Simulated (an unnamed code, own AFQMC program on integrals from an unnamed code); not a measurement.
# The silicon atom (triplet): AFQMC on the coupled-cluster ladder, def2-SVP, part 2 of 2

unnamed code, Gaussian basis, and an in-house AFQMC program on its integrals; all values are calculated; def2-SVP, frozen cores. The steps go on from the part before.

**11. Full CI (quintet)**

in.yaml

```yaml
crystal:
  periodic: [false, false, false]
  atoms:
    - {symbol: Si, position_ang: [0.000000, 0.000000, 0.000000]}
basis:
  gaussian: {orbitals: def2-SVP}
magnetization: {spin_polarized: false, initial_magnetization: 4}
correlation: {method: fci, electrons: outside_noble_gas}
```

Launch:

```console
$ dft run in.yaml --threads 1 --pin off --events-out ev --progress --plain --max-ram 24576MiB --backend cuda --devices 0, --max-vram 18GiB
```

What it wrote:

```text
Functional definition: HF
  name "HF"
  cite "Fock, Z. Phys. 61, 126 (1930) doi:10.1007/BF01340294"
  parent pbe
  exchange = exact_x
  correlation = 0
131 factors; integrals over basis functions are off by at most 2.4e-8 eV
mean field evaluation 1: about -7854.1182 eV, gradient 7.8e0 eV
mean field evaluation 2: about -7854.1182 eV, gradient 7.8e0 eV
mean field evaluation 4: about -7854.8272 eV, gradient 4.0e-2 eV
mean field evaluation 8: about -7854.8458 eV, gradient 7.3e-7 eV
mean field -7854.84579815 eV, -288.6602588765 hartree, gradient 6.0e-6 eV, S^2 6.000000; 0 other end points of the search recorded, 0 dependent functions left out
mean field evaluation 16: about -7854.8454 eV, gradient 6.7e-2 eV
5 core orbitals not correlated: weight in the atoms' cores, before any rotation towards them, 1.000 or more for the frozen orbitals, at most 0.000 for the correlated occupied ones
reference -7854.84579815 eV, -288.6602588765 hartree; 4, 0 occupied and 9, 13 virtual orbitals, 131 factors
state -7855.42426907 eV, -288.6815172905 hartree
Total energy: -7855.42426907 eV, -288.6815172905 hartree
```

It took 35 s on 1 × NVIDIA H100 80GB HBM3 with 1 thread of AMD EPYC 7R13 (Zen 3), shared host.

From the report: 104 determinants, symmetry Au.

**12. CCSDT(Q) on UHF**

in.yaml

```yaml
crystal:
  periodic: [false, false, false]
  atoms:
    - {symbol: Si, position_ang: [0.000000, 0.000000, 0.000000]}
basis:
  gaussian: {orbitals: def2-SVP}
magnetization: {spin_polarized: true, initial_magnetization: 2}
correlation: {method: ccsdt_q, electrons: outside_noble_gas}
```

Same command.

What it wrote, cut to the lines that bear on the results:

```text
Functional definition: HF
  name "HF"
  cite "Fock, Z. Phys. 61, 126 (1930) doi:10.1007/BF01340294"
  parent pbe
[...]
131 factors; integrals over basis functions are off by at most 2.4e-8 eV
[...]
mean field -7857.37290870 eV, -288.7531284759 hartree, gradient 2.5e-6 eV, S^2 2.008908; 4 other end points of the search recorded, 0 dependent functions left out
5 core orbitals not correlated: weight in the atoms' cores, before any rotation towards them, 1.000 or more for the frozen orbitals, at most 0.000 for the correlated occupied ones
reference -7857.37290870 eV, -288.7531284759 hartree; 3, 1 occupied and 10, 12 virtual orbitals, 131 factors
second order -1.18344067 eV of doubles, -0.00000000 eV of singles
cycle   1  -1.51450916 eV  change   -3.3e-1 eV  update   5.5e-2
[...]
cycle  10  -1.70899506 eV  change   -1.2e-7 eV  update   1.1e-7
perturbative correction -0.00074777 eV, -0.0000274801 hartree
Total energy: -7859.08265152 eV, -288.8159603660 hartree
```

Wall time 21 s (1 × NVIDIA H100 80GB HBM3 with 1 thread of AMD EPYC 7R13 (Zen 3), shared host).

From the report: ⟨S²⟩ of the determinant 2.009 (pure triplet: 2.00); correlation -1.7097 eV; T1 0.010; largest double amplitude 0.12.

**13. Phaseless AFQMC, CISD trial on UHF**

It reads the integrals that the CCSD(T) run on this determinant wrote.

Launch:

```console
$ afqmc ham --method phaseless --trial cisd --walkers 4000 --populations 20 --least-time 60 --time-step 0.005 --steps-per-block 50 --equilibration-blocks 28 --max-blocks 4000 --target-error 7e-05 --factor-cut 1e-05 --start spin_pure --seed 1721 --release-times 0.24,0.5,1,1.5 --release-step 0.02 --release-every 3 --taylor-order 6
```

What it wrote:

```text
orbitals 13  electrons 3 1  factors 69 of 98
reference energy -288.75312842 Eh
CCSD correlation -0.06145532 Eh in 9 cycles, weight of the determinant in the CISD state 0.9439
energy of the start -288.814551 Eh
 block  time / (1/Eh)  mean weight  energy / Eh
     1     0.250  0.9999  -288.814595
     2     0.500  0.9999  -288.814770
     3     0.750  1.0000  -288.814959
     4     1.000  0.9999  -288.815123
     5     1.250  1.0000  -288.815304
     6     1.500  1.0000  -288.815367
     7     1.750  1.0000  -288.815516
     8     2.000  1.0000  -288.815674
     9     2.250  1.0000  -288.815742
    10     2.500  1.0000  -288.815701
    11     2.750  1.0000  -288.815651
    12     3.000  1.0000  -288.815707
    13     3.250  0.9998  -288.815678
    14     3.500  0.9999  -288.815655
    15     3.750  1.0000  -288.815674
    16     4.000  0.9999  -288.815669
    17     4.250  0.9999  -288.815788
    18     4.500  1.0001  -288.815775
    19     4.750  1.0000  -288.815709
    20     5.000  1.0000  -288.815829
    21     5.250  1.0000  -288.815811
    22     5.500  1.0000  -288.815873
    23     5.750  0.9999  -288.815846
    24     6.000  1.0001  -288.815926
    25     6.250  1.0001  -288.815798
    26     6.500  1.0001  -288.815901
    27     6.750  0.9999  -288.815833
    28     7.000  1.0000  -288.815962
    29     7.250  1.0000  -288.815917
    30     7.500  0.9999  -288.815973
    31     7.750  1.0001  -288.815840
    32     8.000  1.0001  -288.815894
    33     8.250  1.0000  -288.815919
    34     8.500  0.9999  -288.815977
    35     8.750  1.0001  -288.816014
    36     9.000  0.9999  -288.815996
    37     9.250  1.0000  -288.815999
    38     9.500  1.0001  -288.815858
    39     9.750  1.0000  -288.815865
    40    10.000  1.0000  -288.815911
    41    10.250  1.0001  -288.815877
    42    10.500  1.0000  -288.815838
    43    10.750  0.9999  -288.815774
    44    11.000  1.0000  -288.815861
    45    11.250  1.0000  -288.815843
    46    11.500  0.9999  -288.815887
    47    11.750  1.0000  -288.815893
    48    12.000  1.0001  -288.815931
    49    12.250  1.0000  -288.815944
    50    12.500  1.0001  -288.815930
    51    12.750  1.0000  -288.815809
    52    13.000  1.0000  -288.815803
    53    13.250  1.0000  -288.815951
    54    13.500  1.0002  -288.815770
    55    13.750  1.0000  -288.815734
    56    14.000  0.9999  -288.815846
    57    14.250  1.0001  -288.815966
    58    14.500  1.0001  -288.815887
    59    14.750  1.0001  -288.815924
    60    15.000  1.0000  -288.815979
    61    15.250  1.0000  -288.815995
    62    15.500  1.0001  -288.815939
    63    15.750  1.0001  -288.815838
    64    16.000  1.0000  -288.815875
    65    16.250  0.9999  -288.815849
    66    16.500  1.0001  -288.815922
    67    16.750  0.9999  -288.815975
    68    17.000  1.0000  -288.815991
    69    17.250  1.0000  -288.815865
    70    17.500  1.0001  -288.815917
    71    17.750  1.0000  -288.815763
    72    18.000  1.0000  -288.815943
    73    18.250  1.0001  -288.815987
    74    18.500  1.0000  -288.815999
    75    18.750  1.0000  -288.815985
    76    19.000  1.0000  -288.815884
    77    19.250  1.0002  -288.815725
    78    19.500  0.9999  -288.815771
error from the spread of 20 populations
released: time / (1/Eh)  energy / Eh  error  mean overlap
  0.24  -288.815925  0.000018  1.0000
  0.50  -288.815924  0.000019  1.0010
  1.00  -288.815943  0.000014  1.0005
  1.50  -288.815947  0.000014  1.0023
energy -288.815897 +/- 0.000023 Eh
```

Energy -7859.0809 ± 0.0006 eV. Caveats: constraint bias not in the error.

**14. Phaseless AFQMC, single-determinant trial on UHF**

It reads the integrals that the CCSD(T) run on this determinant wrote.

Launch:

```console
$ afqmc ham --method phaseless --trial hf --walkers 4000 --populations 20 --least-time 40 --time-step 0.005 --steps-per-block 20 --equilibration-blocks 112 --max-blocks 4000 --target-error 0.00036 --factor-cut 1e-05 --start spin_pure --seed 5013 --taylor-order 6
```

What it wrote:

```text
orbitals 13  electrons 3 1  factors 69 of 98
reference energy -288.75312842 Eh
CCSD correlation -0.06145532 Eh in 9 cycles, weight of the determinant in the CISD state 0.9439
energy of the start -288.753226 Eh
 block  time / (1/Eh)  mean weight  energy / Eh
     1     0.100  1.0002  -288.760047
     2     0.200  1.0002  -288.766456
     3     0.300  1.0002  -288.771683
     4     0.400  1.0003  -288.776619
     5     0.500  1.0003  -288.780529
     6     0.600  1.0003  -288.784254
     7     0.700  1.0002  -288.787866
     8     0.800  1.0003  -288.790478
     9     0.900  1.0002  -288.792397
    10     1.000  1.0002  -288.794956
    11     1.100  1.0001  -288.796663
    16     1.600  1.0002  -288.805167
    21     2.100  1.0000  -288.809138
    26     2.600  0.9999  -288.810242
    31     3.100  1.0001  -288.811625
    36     3.600  1.0000  -288.814073
    41     4.100  0.9998  -288.815493
    46     4.600  0.9999  -288.814812
    51     5.100  1.0000  -288.814115
    56     5.600  1.0000  -288.813819
    61     6.100  1.0000  -288.816232
    66     6.600  0.9998  -288.815080
    71     7.100  1.0000  -288.815191
    76     7.600  0.9999  -288.816475
    81     8.100  0.9999  -288.813853
    86     8.600  1.0000  -288.814304
    91     9.100  0.9999  -288.814580
    96     9.600  1.0001  -288.814116
   101    10.100  1.0000  -288.816383
   106    10.600  0.9999  -288.815362
   111    11.100  1.0002  -288.815847
   116    11.600  0.9998  -288.814166
   121    12.100  1.0001  -288.813310
   126    12.600  1.0002  -288.812726
   131    13.100  1.0001  -288.811738
   136    13.600  0.9999  -288.813435
   141    14.100  1.0001  -288.814864
   146    14.600  1.0000  -288.813143
   151    15.100  0.9999  -288.812862
   156    15.600  0.9999  -288.812794
   161    16.100  1.0001  -288.812638
   166    16.600  0.9999  -288.812733
   171    17.100  1.0000  -288.813988
   176    17.600  1.0000  -288.814357
   181    18.100  1.0000  -288.813250
   186    18.600  1.0002  -288.812548
   191    19.100  1.0001  -288.813485
   196    19.600  0.9996  -288.814135
   201    20.100  0.9999  -288.814463
   206    20.600  1.0000  -288.812993
   211    21.100  1.0000  -288.812643
   216    21.600  0.9998  -288.811798
   221    22.100  1.0000  -288.812867
error from the spread of 20 populations
energy -288.813337 +/- 0.000341 Eh
```

Hardware: 1 × NVIDIA H100 80GB HBM3 with 1 thread of AMD EPYC 7R13 (Zen 3), shared host.

Energy -7859.0113 ± 0.0093 eV. Caveats: constraint bias not in the error.

**15. Free-projection AFQMC, CISD trial on UHF**

It reads the integrals that the CCSD(T) run on this determinant wrote.

Launch:

```console
$ afqmc ham --method free --trial cisd --walkers 4000 --time-step 0.03 --max-blocks 4000 --target-error 0.00014 --factor-cut 1e-05 --seed 3251 --times 0,0.3,0.6,1.2,1.8,2.4,3.6,4.8,6 --taylor-order 8
```

What it wrote:

```text
orbitals 13  electrons 3 1  factors 69 of 98
reference energy -288.75312842 Eh
CCSD correlation -0.06145532 Eh in 9 cycles, weight of the determinant in the CISD state 0.9439
repeat  energy at the last time / Eh  error
    10  -288.816001  0.000016
    20  -288.815986  0.000012
    30  -288.815980  0.000010
time / (1/Eh)  energy / Eh  error  mean overlap
  0.00  -288.814585  0.000001  1.0594
  0.30  -288.815198  0.000003  1.0597
  0.60  -288.815535  0.000005  1.0591
  1.20  -288.815830  0.000006  1.0587
  1.80  -288.815904  0.000007  1.0602
  2.40  -288.815946  0.000008  1.0596
  3.60  -288.815978  0.000008  1.0608
  4.80  -288.815980  0.000011  1.0620
  6.00  -288.815981  0.000009  1.0634
energy -288.815981 +/- 0.000009 Eh
```

Energy -7859.0832 ± 0.0003 eV. Caveats: remainder of the start not in the error.

**16. AFQMC on the ladder**

The full CI on restricted orbitals is not used as the yardstick for these unrestricted rows.

On the UHF determinant, counted from CCSDT(Q) (a yardstick, not exact):

| level | energy (eV) | from CCSDT(Q) (kcal/mol) | statistical error (kcal/mol) |
| --- | --- | --- | --- |
| HF | -7857.3729 | +39.43 |  |
| MP2 | -7858.5563 | +12.14 |  |
| CCSD | -7859.0452 | +0.86 |  |
| CCSD(T) | -7859.0718 | +0.25 |  |
| CCSDT(Q) | -7859.0827 | 0.00 |  |
| Phaseless AFQMC, CISD trial, step 0.005, 4000 walkers | -7859.0809 | +0.04 | 0.01 |
| Phaseless AFQMC, single-determinant trial, step 0.005, 4000 walkers | -7859.0113 | +1.65 | 0.21 |
| Free-projection AFQMC, CISD trial, step 0.03, 4000 walkers | -7859.0832 | -0.01 | 0.01 |

The functionals' totals stand on their own zeros and serve differences with other points: PBE -7867.469 eV; r2SCAN -7870.752 eV; PBE0 -7868.225 eV; B3LYP -7872.082 eV; wB97M-V -7871.012 eV; B2PLYP -7868.216 eV.

**17. Results**

This closing draws on all 2 parts.

```
                                                      quantity                  value
                                  CCSD(T) on UHF from CCSDT(Q)         +0.25 kcal/mol
              Phaseless AFQMC, CISD trial on UHF from CCSDT(Q)  +0.04 ± 0.01 kcal/mol
Phaseless AFQMC, single-determinant trial on UHF from CCSDT(Q)  +1.65 ± 0.21 kcal/mol
        Free-projection AFQMC, CISD trial on UHF from CCSDT(Q)  -0.01 ± 0.01 kcal/mol
```

What this shows: On UHF the phaseless walk with the CISD trial lies +0.04 kcal/mol from CCSDT(Q), within three error bars. A single-determinant trial moves the result by +1.61 kcal/mol. Free projection has no constraint; at the last time it gives -0.01 ± 0.01 kcal/mol, and from a start that isn't spin pure other spins can mix in. Error bars are statistical and leave out the constraint, the time step and what remains of the start.
